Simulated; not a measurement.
# HfN4H8: a spread of methods and bases

Aim: run HfN4H8 under a spread of inputs, and see what each costs and gives.

The runs use an electronic-structure code, Gaussian basis; the settings change from run to run.

## (1) The geometry

The geometry comes from an earlier relaxation with PBE0-D4 in a triple-zeta def2 set; it is a stationary point, not always the lowest conformer. Hf takes a core potential in def2 sets; no spin-orbit term is included.

SMILES `[NH2][Hf]([NH2])([NH2])[NH2]`, 13 atoms, charge 0, spin multiplicity 1.

Atoms are counted from 1 here; the program's logs count them from 0.

Bond lengths: N1–Hf2 2.048 Å, N1–H6 1.010 Å, N1–H7 1.011 Å, Hf2–N3 2.048 Å, Hf2–N4 2.048 Å, Hf2–N5 2.048 Å, N3–H8 1.010 Å, N3–H9 1.011 Å, N4–H10 1.011 Å, N4–H11 1.010 Å, N5–H12 1.011 Å, N5–H13 1.010 Å. Angles: Hf2–N1–H6 127.1°, Hf2–N1–H7 124.3°, H6–N1–H7 108.5°, N1–Hf2–N3 109.9°, N1–Hf2–N4 108.5°, N1–Hf2–N5 110.0°, N3–Hf2–N4 109.9°, N3–Hf2–N5 108.5°, N4–Hf2–N5 110.0°, Hf2–N3–H8 127.0°, Hf2–N3–H9 124.3°, H8–N3–H9 108.5°, Hf2–N4–H10 124.2°, Hf2–N4–H11 127.1°, H10–N4–H11 108.5°, Hf2–N5–H12 124.3°, Hf2–N5–H13 127.0°, H12–N5–H13 108.5°.

Coordinates:

```xyz
13
charge 0, multiplicity 1
N    -1.75889    0.99087   -0.34300
Hf    0.00058    0.00043    0.00036
N    -0.32109   -1.57537    1.26850
N     0.72232   -0.68190   -1.79082
N     1.35795    1.26648    0.86647
H    -2.62136    0.89587    0.17310
H    -1.91900    1.61263   -1.12373
H    -0.34954   -2.55476    1.02508
H    -0.40484   -1.49168    2.27233
H     0.14741   -1.08016   -2.52069
H     1.67105   -0.61715   -2.12984
H     2.17856    0.96255    1.37236
H     1.29686    2.27219    0.92986
```

## (2) LC-wPBE/x2c-TZVPPall

Set apart from the defaults: atoms shaken by 0.15 Å.

Input file in.yaml:

```yaml
crystal:
  periodic: [false, false, false]
  atoms:
    - {symbol: N, position_ang: [-1.822255, 1.039931, -0.404634]}
    - {symbol: Hf, position_ang: [0.023698, -0.297225, -0.006884]}
    - {symbol: N, position_ang: [-0.557747, -1.548726, 1.402752]}
    - {symbol: N, position_ang: [1.012257, -0.633794, -1.709371]}
    - {symbol: N, position_ang: [1.342048, 1.233384, 0.885096]}
    - {symbol: H, position_ang: [-2.602354, 0.577558, 0.166100]}
    - {symbol: H, position_ang: [-2.069095, 1.620809, -1.013166]}
    - {symbol: H, position_ang: [-0.370039, -2.388938, 0.889261]}
    - {symbol: H, position_ang: [-0.424325, -1.636695, 2.183450]}
    - {symbol: H, position_ang: [0.096277, -1.163585, -2.381111]}
    - {symbol: H, position_ang: [1.771567, -0.559976, -2.182649]}
    - {symbol: H, position_ang: [2.280560, 0.930732, 1.533807]}
    - {symbol: H, position_ang: [1.520237, 2.294532, 0.850275]}
basis:
  gaussian: {orbitals: x2c-TZVPPall}
hamiltonian: {xc: {name: LC-wPBE}}
```

Run with:

```bash
$ dft run in.yaml --threads 2 --pin off --events-out ev --progress --plain --max-ram 20480MiB --backend cuda --devices 0, --max-vram 18GiB
```

The log of the run:

```text
Functional definition: LC-wPBE
  name "LC-wPBE"
  cite "Vydrov & Scuseria, J. Chem. Phys. 125, 234109 (2006) doi:10.1063/1.2409292"
  cite "Heyd & Scuseria, J. Chem. Phys. 120, 7274 (2004) doi:10.1063/1.1668634"
  cite "Ernzerhof & Perdew, J. Chem. Phys. 109, 3313 (1998) doi:10.1063/1.476928"
  cite "Perdew, Burke & Ernzerhof, Phys. Rev. Lett. 77, 3865 (1996) doi:10.1103/PhysRevLett.77.3865"
  parent pbe
  parameter omega = 0.4/bohr
  exchange = pbe_x_sr(omega) + exact_x_lr(omega)
  correlation = pbe_c
1887 factors; their error is unknown
517 factors; integrals over basis functions are off by at most 4.1e-5 eV
mean field evaluation 1: about -416420.7576 eV, gradient 1.1e2 eV
mean field evaluation 2: about -416409.3940 eV, gradient 1.4e2 eV
mean field evaluation 4: about -416442.6914 eV, gradient 6.2e0 eV
mean field evaluation 8: about -416442.7309 eV, gradient 2.2e-1 eV
mean field evaluation 16: about -416442.7117 eV, gradient 3.2e-4 eV
mean field -416442.71171421 eV, -15303.9873804887 hartree, gradient 3.7e-5 eV, S^2 0.000000; 0 other end points of the search recorded, 0 dependent functions left out
reference -416442.71171422 eV, -15303.9873804892 hartree; 54, 54 occupied and 279, 279 virtual orbitals, 1887 factors
Total energy: -416442.71171422 eV, -15303.9873804892 hartree
Relativity: scalar
```

Run time: 4.8 s. Hardware: 1 × H100 (card shared with other runs) with 2 threads, shared host.

## (3) BLYP/def2-TZVP

Set apart from the defaults: multiplicity 3, coordinates scaled by 1.25, D3(BJ) dispersion, relativity set to scalar, high accuracy.

Input file in.yaml:

```yaml
crystal:
  periodic: [false, false, false]
  atoms:
    - {symbol: N, position_ang: [-2.198606, 1.238588, -0.428751]}
    - {symbol: Hf, position_ang: [0.000720, 0.000532, 0.000456]}
    - {symbol: N, position_ang: [-0.401368, -1.969214, 1.585624]}
    - {symbol: N, position_ang: [0.902894, -0.852374, -2.238526]}
    - {symbol: N, position_ang: [1.697437, 1.583102, 1.083092]}
    - {symbol: H, position_ang: [-3.276702, 1.119836, 0.216376]}
    - {symbol: H, position_ang: [-2.398745, 2.015788, -1.404665]}
    - {symbol: H, position_ang: [-0.436927, -3.193444, 1.281355]}
    - {symbol: H, position_ang: [-0.506051, -1.864594, 2.840417]}
    - {symbol: H, position_ang: [0.184267, -1.350199, -3.150860]}
    - {symbol: H, position_ang: [2.088808, -0.771439, -2.662297]}
    - {symbol: H, position_ang: [2.723197, 1.203192, 1.715455]}
    - {symbol: H, position_ang: [1.621076, 2.840237, 1.162324]}
basis:
  gaussian: {orbitals: def2-TZVP}
magnetization: {spin_polarized: true, initial_magnetization: 2}
hamiltonian: {xc: {name: BLYP}, dispersion: d3bj, pseudopotentials: {relativity: scalar}}
accuracy: high
output: {forces: true}
```

Run with:

```bash
$ dft run in.yaml --threads 2 --pin off --events-out ev --progress --plain --max-ram 20480MiB --backend cpu
```

The log of the run (excerpt; [...] marks lines left out):

```text
Functional definition: BLYP
  name "BLYP"
  cite "Becke, Phys. Rev. A 38, 3098 (1988) doi:10.1103/PhysRevA.38.3098"
  cite "Lee, Yang & Parr, Phys. Rev. B 37, 785 (1988) doi:10.1103/PhysRevB.37.785"
[...]
3980 factors; integrals over basis functions are off by at most 1.5e-6 eV
[...]
mean field -7391.48892150 eV, -271.6322077339 hartree, gradient 2.0e-8 eV, S^2 2.009951; 20 other end points of the search recorded, 0 dependent functions left out
[...]
reference -7391.48900360 eV, -271.6322107511 hartree; 25, 23 occupied and 187, 189 virtual orbitals, 3980 factors
Total energy: -7391.92562471 eV, -271.6482562810 hartree
Relativity: scalar
Atom 0 at    -2.198606     1.238588    -0.428751 Å, force    -1.978657     0.894781    -0.875170 eV/Å
Atom 1 at     0.000720     0.000532     0.000456 Å, force     0.063046    -0.024402     0.140784 eV/Å
[...]
Atom 3 at     0.902894    -0.852374    -2.238526 Å, force     0.456313    -0.438659    -2.258077 eV/Å
Atom 4 at     1.697437     1.583102     1.083092 Å, force     1.536051     1.175483     1.246906 eV/Å
Atom 5 at    -3.276702     1.119836     0.216376 Å, force     3.916883     0.530352    -2.577576 eV/Å
Atom 6 at    -2.398745     2.015788    -1.404665 Å, force     0.452651    -2.737680     3.672948 eV/Å
Atom 7 at    -0.436927    -3.193444     1.281355 Å, force     0.282278     4.508977     1.363629 eV/Å
Atom 8 at    -0.506051    -1.864594     2.840417 Å, force     0.257929    -0.682940    -4.551496 eV/Å
Atom 9 at     0.184267    -1.350199    -3.150860 Å, force     2.870659     1.725572     3.158812 eV/Å
Atom 10 at     2.088808    -0.771439    -2.662297 Å, force    -4.500659    -0.333351     1.378695 eV/Å
Atom 11 at     2.723197     1.203192     1.715455 Å, force    -3.610737     1.685052    -2.316290 eV/Å
Atom 12 at     1.621076     2.840237     1.162324 Å, force     0.375292    -4.703529    -0.032791 eV/Å
Dipole moment:     0.007095    -0.001838     0.013498 e Å
```

It took 2.5 min on 2 threads, shared host; peak memory 1.3 GiB.

Largest force 4.719 eV/Å, dipole 0.07 D, ⟨S²⟩ 2.010.

## (4) r2SCANh/def2-SVPD

This run has multiplicity 3, density fitting with def2-universal-jkfit, a point charge of -1.00 e beside it, high accuracy.

Input file in.yaml:

```yaml
crystal:
  periodic: [false, false, false]
  atoms:
    - {symbol: N, position_ang: [-1.758885, 0.990871, -0.343001]}
    - {symbol: Hf, position_ang: [0.000576, 0.000426, 0.000365]}
    - {symbol: N, position_ang: [-0.321094, -1.575371, 1.268499]}
    - {symbol: N, position_ang: [0.722315, -0.681899, -1.790821]}
    - {symbol: N, position_ang: [1.357949, 1.266482, 0.866474]}
    - {symbol: H, position_ang: [-2.621361, 0.895869, 0.173101]}
    - {symbol: H, position_ang: [-1.918996, 1.612631, -1.123732]}
    - {symbol: H, position_ang: [-0.349541, -2.554755, 1.025084]}
    - {symbol: H, position_ang: [-0.404841, -1.491675, 2.272334]}
    - {symbol: H, position_ang: [0.147414, -1.080159, -2.520688]}
    - {symbol: H, position_ang: [1.671046, -0.617151, -2.129838]}
    - {symbol: H, position_ang: [2.178558, 0.962554, 1.372364]}
    - {symbol: H, position_ang: [1.296861, 2.272189, 0.929859]}
basis:
  gaussian: {orbitals: def2-SVPD, fitting: {mean_field: def2-universal-jkfit}, point_charges: [{charge: -1.00, position_ang: [5.108, -0.081, 0.632]}]}
magnetization: {spin_polarized: true, initial_magnetization: 2}
hamiltonian: {xc: {name: r2SCANh}}
accuracy: high
output: {forces: true}
```

Launched as before.

The log of the run (excerpt; [...] marks lines left out):

```text
Functional definition: r2SCANh
  name "r2SCANh"
  cite "Bursch, Neugebauer, Ehlert & Grimme, J. Chem. Phys. 156, 134105 (2022) doi:10.1063/5.0086040"
  cite "Furness, Kaplan, Ning, Perdew & Sun, J. Phys. Chem. Lett. 11, 8208 (2020) doi:10.1021/acs.jpclett.0c02405"
  cite "Furness, Kaplan, Ning, Perdew & Sun, J. Phys. Chem. Lett. 11, 9248 (2020) doi:10.1021/acs.jpclett.0c03077"
  parent r2scan
[...]
679 factors; integrals over basis functions are off by at most 1.7e-1 eV
[...]
mean field -7388.85586095 eV, -271.5354445436 hartree, gradient 4.1e-8 eV, S^2 2.024594; 10 other end points of the search recorded, 0 dependent functions left out
[...]
reference -7388.85587343 eV, -271.5354450022 hartree; 25, 23 occupied and 154, 156 virtual orbitals, 679 factors
Total energy: -7388.85587343 eV, -271.5354450022 hartree
[...]
Atom 3 at     0.722315    -0.681899    -1.790821 Å, force    -0.270135     0.235938     0.389255 eV/Å
Atom 4 at     1.357949     1.266482     0.866474 Å, force     0.249157     0.347501     0.483597 eV/Å
Atom 5 at    -2.621361     0.895869     0.173101 Å, force    -0.122584    -0.098924     0.314181 eV/Å
Atom 6 at    -1.918996     1.612631    -1.123732 Å, force    -0.012995     0.206198    -0.382623 eV/Å
Atom 7 at    -0.349541    -2.554755     1.025084 Å, force    -0.014260    -0.995650    -0.328318 eV/Å
Atom 8 at    -0.404841    -1.491675     2.272334 Å, force    -0.398258     0.302325     0.891934 eV/Å
Atom 9 at     0.147414    -1.080159    -2.520688 Å, force    -0.236749    -0.104848    -0.144196 eV/Å
Atom 10 at     1.671046    -0.617151    -2.129838 Å, force     0.402488    -0.018070     0.038456 eV/Å
Atom 11 at     2.178558     0.962554     1.372364 Å, force     0.904531    -0.266973    -0.095140 eV/Å
Atom 12 at     1.296861     2.272189     0.929859 Å, force    -0.048944     0.412179     0.085846 eV/Å
Dipole moment:     1.442480     0.301710    -0.131957 e Å
```

Run time: 5.1 min. Hardware: 2 threads, shared host; peak memory 1.2 GiB.

Largest force 2.084 eV/Å, dipole 7.11 D, ⟨S²⟩ 2.025.

## (5) wB97/def2-TZVP

This run has atoms shaken by 0.15 Å.

Input file in.yaml:

```yaml
crystal:
  periodic: [false, false, false]
  atoms:
    - {symbol: N, position_ang: [-1.612568, 1.143494, -0.171454]}
    - {symbol: Hf, position_ang: [-0.092017, -0.084546, 0.319146]}
    - {symbol: N, position_ang: [-0.253708, -1.534841, 1.203538]}
    - {symbol: N, position_ang: [0.243192, -0.288937, -1.781331]}
    - {symbol: N, position_ang: [1.499873, 1.399583, 1.167238]}
    - {symbol: H, position_ang: [-2.639996, 1.009789, 0.381398]}
    - {symbol: H, position_ang: [-1.858463, 1.641545, -1.288843]}
    - {symbol: H, position_ang: [-0.374959, -2.462866, 0.884295]}
    - {symbol: H, position_ang: [-0.455617, -1.443677, 2.284621]}
    - {symbol: H, position_ang: [0.038832, -1.235387, -2.627211]}
    - {symbol: H, position_ang: [1.812709, -0.674253, -2.187163]}
    - {symbol: H, position_ang: [2.072870, 1.305842, 1.071129]}
    - {symbol: H, position_ang: [1.378501, 2.267235, 0.774147]}
basis:
  gaussian: {orbitals: def2-TZVP}
hamiltonian: {xc: {name: wB97}}
output: {forces: true}
```

Launched as before.

The log of the run (excerpt; [...] marks lines left out):

```text
Functional definition: wB97
  name "wB97"
  cite "Chai & Head-Gordon, J. Chem. Phys. 128, 084106 (2008) doi:10.1063/1.2834918"
  cite "Becke, J. Chem. Phys. 107, 8554 (1997) doi:10.1063/1.475007"
[...]
  # The coefficients of nought are those of the uniform gas.
[...]
      + integral(e_c_pw_opposite_spin*poly(b97_u_opposite, 1, cos1, cos2, cos3, cos4))
1317 factors; their error is unknown
468 factors; integrals over basis functions are off by at most 2.5e-5 eV
[...]
mean field -7382.45144461 eV, -271.3000865842 hartree, gradient 4.4e-5 eV, S^2 0.000000; 0 other end points of the search recorded, 0 dependent functions left out
[...]
reference -7382.45143186 eV, -271.3000861157 hartree; 24, 24 occupied and 188, 188 virtual orbitals, 1317 factors
Total energy: -7382.45143186 eV, -271.3000861157 hartree
[...]
Atom 3 at     0.243192    -0.288937    -1.781331 Å, force     4.131709    -5.620493    -4.672600 eV/Å
Atom 4 at     1.499873     1.399583     1.167238 Å, force   -90.371129    11.659920    14.046232 eV/Å
Atom 5 at    -2.639996     1.009789     0.381398 Å, force     3.541443     0.853660    -2.314161 eV/Å
Atom 6 at    -1.858463     1.641545    -1.288843 Å, force     1.025770    -2.235983     4.975342 eV/Å
Atom 7 at    -0.374959    -2.462866     0.884295 Å, force    -0.159573    -1.329146     0.128191 eV/Å
Atom 8 at    -0.455617    -1.443677     2.284621 Å, force     0.621923    -0.716617    -2.730436 eV/Å
Atom 9 at     0.038832    -1.235387    -2.627211 Å, force     0.253557     3.935778     3.727985 eV/Å
Atom 10 at     1.812709    -0.674253    -2.187163 Å, force    -4.307729     1.352244     1.687834 eV/Å
Atom 11 at     2.072870     1.305842     1.071129 Å, force    90.223775   -16.072897   -13.872514 eV/Å
Atom 12 at     1.378501     2.267235     0.774147 Å, force    -1.374064     2.565104    -0.777253 eV/Å
Dipole moment:    -0.460524    -0.936992     0.137730 e Å
```

Run time: 12 s. Hardware: 2 threads, shared host.

Largest force 92.688 eV/Å, dipole 5.06 D.

## (6) LC-wPBE/def2-mTZVPP

This run has high accuracy.

Input file in.yaml:

```yaml
crystal:
  periodic: [false, false, false]
  atoms:
    - {symbol: N, position_ang: [-1.758885, 0.990871, -0.343001]}
    - {symbol: Hf, position_ang: [0.000576, 0.000426, 0.000365]}
    - {symbol: N, position_ang: [-0.321094, -1.575371, 1.268499]}
    - {symbol: N, position_ang: [0.722315, -0.681899, -1.790821]}
    - {symbol: N, position_ang: [1.357949, 1.266482, 0.866474]}
    - {symbol: H, position_ang: [-2.621361, 0.895869, 0.173101]}
    - {symbol: H, position_ang: [-1.918996, 1.612631, -1.123732]}
    - {symbol: H, position_ang: [-0.349541, -2.554755, 1.025084]}
    - {symbol: H, position_ang: [-0.404841, -1.491675, 2.272334]}
    - {symbol: H, position_ang: [0.147414, -1.080159, -2.520688]}
    - {symbol: H, position_ang: [1.671046, -0.617151, -2.129838]}
    - {symbol: H, position_ang: [2.178558, 0.962554, 1.372364]}
    - {symbol: H, position_ang: [1.296861, 2.272189, 0.929859]}
basis:
  gaussian: {orbitals: def2-mTZVPP}
hamiltonian: {xc: {name: LC-wPBE}}
accuracy: high
output: {forces: true}
```

The command is unchanged.

The log of the run (excerpt; [...] marks lines left out):

```text
Functional definition: LC-wPBE
  name "LC-wPBE"
  cite "Vydrov & Scuseria, J. Chem. Phys. 125, 234109 (2006) doi:10.1063/1.2409292"
  cite "Heyd & Scuseria, J. Chem. Phys. 120, 7274 (2004) doi:10.1063/1.1668634"
  cite "Ernzerhof & Perdew, J. Chem. Phys. 109, 3313 (1998) doi:10.1063/1.476928"
  cite "Perdew, Burke & Ernzerhof, Phys. Rev. Lett. 77, 3865 (1996) doi:10.1103/PhysRevLett.77.3865"
  parent pbe
[...]
3623 factors; integrals over basis functions are off by at most 9.5e-8 eV
886 factors; integrals over basis functions are off by at most 1.0e-8 eV
[...]
mean field -7400.44758301 eV, -271.9614324721 hartree, gradient 1.6e-8 eV, S^2 0.000000; 0 other end points of the search recorded, 0 dependent functions left out
[...]
reference -7400.44758301 eV, -271.9614324721 hartree; 24, 24 occupied and 148, 148 virtual orbitals, 3623 factors
[...]
Atom 3 at     0.722315    -0.681899    -1.790821 Å, force     0.022217    -0.039339    -0.125258 eV/Å
Atom 4 at     1.357949     1.266482     0.866474 Å, force     0.090349     0.060328     0.068641 eV/Å
Atom 5 at    -2.621361     0.895869     0.173101 Å, force     0.023004    -0.007233     0.000584 eV/Å
Atom 6 at    -1.918996     1.612631    -1.123732 Å, force     0.008125    -0.012092     0.017221 eV/Å
Atom 7 at    -0.349541    -2.554755     1.025084 Å, force     0.001711     0.020570    -0.009520 eV/Å
Atom 8 at    -0.404841    -1.491675     2.272334 Å, force    -0.000197     0.003561    -0.022608 eV/Å
Atom 9 at     0.147414    -1.080159    -2.520688 Å, force     0.010397     0.007023     0.020094 eV/Å
Atom 10 at     1.671046    -0.617151    -2.129838 Å, force    -0.012291     0.004732     0.019989 eV/Å
Atom 11 at     2.178558     0.962554     1.372364 Å, force    -0.017159     0.001534    -0.013590 eV/Å
Atom 12 at     1.296861     2.272189     0.929859 Å, force    -0.011533    -0.016836    -0.009620 eV/Å
Dipole moment:     0.000233     0.000386    -0.000782 e Å
```

Wall time 23 s (2 threads, shared host); peak memory 1 GiB.

Largest force 0.133 eV/Å, dipole 0.00 D.

## (7) SPW92/def2-SVP

Set apart from the defaults: unrestricted orbitals, atoms shaken by 0.03 Å.

Input file in.yaml:

```yaml
crystal:
  periodic: [false, false, false]
  atoms:
    - {symbol: N, position_ang: [-1.780187, 0.955200, -0.317416]}
    - {symbol: Hf, position_ang: [0.025349, -0.013568, 0.002540]}
    - {symbol: N, position_ang: [-0.318139, -1.600566, 1.262302]}
    - {symbol: N, position_ang: [0.627776, -0.743769, -1.767132]}
    - {symbol: N, position_ang: [1.381195, 1.326488, 0.893577]}
    - {symbol: H, position_ang: [-2.646966, 0.912704, 0.151241]}
    - {symbol: H, position_ang: [-1.918432, 1.667921, -1.157140]}
    - {symbol: H, position_ang: [-0.335155, -2.573802, 1.019469]}
    - {symbol: H, position_ang: [-0.440710, -1.499214, 2.250153]}
    - {symbol: H, position_ang: [0.144693, -1.074393, -2.515169]}
    - {symbol: H, position_ang: [1.648303, -0.622046, -2.102510]}
    - {symbol: H, position_ang: [2.199429, 0.960493, 1.320633]}
    - {symbol: H, position_ang: [1.358882, 2.264975, 0.903505]}
basis:
  gaussian: {orbitals: def2-SVP}
magnetization: {spin_polarized: true, initial_magnetization: 0}
hamiltonian: {xc: {name: SPW92}}
output: {forces: true}
```

Same command.

The log of the run (excerpt; [...] marks lines left out):

```text
Functional definition: SPW92
  name "SPW92"
  cite "Dirac, Proc. Camb. Phil. Soc. 26, 376 (1930) doi:10.1017/S0305004100016108"
  cite "Slater, Phys. Rev. 81, 385 (1951) doi:10.1103/PhysRev.81.385"
  cite "Perdew & Wang, Phys. Rev. B 45, 13244 (1992) doi:10.1103/PhysRevB.45.13244"
[...]
1466 factors; their error is unknown
[...]
mean field -7342.89186137 eV, -269.8462987146 hartree, gradient 1.0e-5 eV, S^2 0.000000; 0 other end points of the search recorded, 0 dependent functions left out
[...]
reference -7342.89194855 eV, -269.8463019181 hartree; 24, 24 occupied and 104, 104 virtual orbitals, 1466 factors
Total energy: -7342.89194855 eV, -269.8463019181 hartree
Atom 0 at    -1.780187     0.955200    -0.317416 Å, force     2.046812     1.460483    -2.807146 eV/Å
Atom 1 at     0.025349    -0.013568     0.002540 Å, force    -0.763732     0.932925     1.085992 eV/Å
[...]
Atom 3 at     0.627776    -0.743769    -1.767132 Å, force     4.366969     1.605114     2.157428 eV/Å
Atom 4 at     1.381195     1.326488     0.893577 Å, force    -1.861092    -5.237483    -1.414796 eV/Å
Atom 5 at    -2.646966     0.912704     0.151241 Å, force    -1.729800    -0.176929     1.008625 eV/Å
Atom 6 at    -1.918432     1.667921    -1.157140 Å, force     0.439277    -1.699634     1.934656 eV/Å
Atom 7 at    -0.335155    -2.573802     1.019469 Å, force    -0.038314    -1.050421    -0.248899 eV/Å
Atom 8 at    -0.440710    -1.499214     2.250153 Å, force    -0.136459     0.125222     1.279297 eV/Å
Atom 9 at     0.144693    -1.074393    -2.515169 Å, force    -2.348550    -1.508052    -3.280755 eV/Å
Atom 10 at     1.648303    -0.622046    -2.102510 Å, force    -1.650279    -0.232859     0.623763 eV/Å
Atom 11 at     2.199429     0.960493     1.320633 Å, force     1.385333    -0.431810     0.776119 eV/Å
Atom 12 at     1.358882     2.264975     0.903505 Å, force    -0.039583     4.934122     0.155198 eV/Å
Dipole moment:     0.054120    -0.017599    -0.110129 e Å
```

It took 3.1 s on 2 threads, shared host.

Largest force 5.736 eV/Å, dipole 0.60 D, ⟨S²⟩ 0.000.

## (8) wB97X/def2-mTZVP

Set apart from the defaults: charge +1, multiplicity 2, finite nuclei.

Input file in.yaml:

```yaml
crystal:
  periodic: [false, false, false]
  atoms:
    - {symbol: N, position_ang: [-1.758885, 0.990871, -0.343001]}
    - {symbol: Hf, position_ang: [0.000576, 0.000426, 0.000365]}
    - {symbol: N, position_ang: [-0.321094, -1.575371, 1.268499]}
    - {symbol: N, position_ang: [0.722315, -0.681899, -1.790821]}
    - {symbol: N, position_ang: [1.357949, 1.266482, 0.866474]}
    - {symbol: H, position_ang: [-2.621361, 0.895869, 0.173101]}
    - {symbol: H, position_ang: [-1.918996, 1.612631, -1.123732]}
    - {symbol: H, position_ang: [-0.349541, -2.554755, 1.025084]}
    - {symbol: H, position_ang: [-0.404841, -1.491675, 2.272334]}
    - {symbol: H, position_ang: [0.147414, -1.080159, -2.520688]}
    - {symbol: H, position_ang: [1.671046, -0.617151, -2.129838]}
    - {symbol: H, position_ang: [2.178558, 0.962554, 1.372364]}
    - {symbol: H, position_ang: [1.296861, 2.272189, 0.929859]}
basis:
  gaussian: {orbitals: def2-mTZVP, nuclear_model: gaussian}
total_charge: 1
magnetization: {spin_polarized: true, initial_magnetization: 1}
hamiltonian: {xc: {name: wB97X}}
```

Launched as before.

The log of the run (excerpt; [...] marks lines left out):

```text
Functional definition: wB97X
  name "wB97X"
  cite "Chai & Head-Gordon, J. Chem. Phys. 128, 084106 (2008) doi:10.1063/1.2834918"
  cite "Becke, J. Chem. Phys. 107, 8554 (1997) doi:10.1063/1.475007"
[...]
  # The coefficients of nought are those of the uniform gas.
[...]
      + exact_x_lr(omega)
[...]
      + integral(e_c_pw_opposite_spin*poly(b97_u_opposite, 1, cos1, cos2, cos3, cos4))
1245 factors; their error is unknown
377 factors; integrals over basis functions are off by at most 4.1e-6 eV
[...]
mean field -7392.85541346 eV, -271.6824253871 hartree, gradient 4.5e-6 eV, S^2 0.787042; 6 other end points of the search recorded, 0 dependent functions left out
reference -7392.85537870 eV, -271.6824241099 hartree; 24, 23 occupied and 112, 113 virtual orbitals, 1245 factors
Total energy: -7392.85537870 eV, -271.6824241099 hartree
```

Run time: 57 s. Hardware: 2 threads, shared host.

⟨S²⟩ 0.787.

(Part 1 of 2 ends here.)

Hardware used for the timed runs behind this: 2 threads (processor not recorded), plus one NVIDIA H100 GPU for one of the runs. Some GPUs were shared, and the program was a development build.
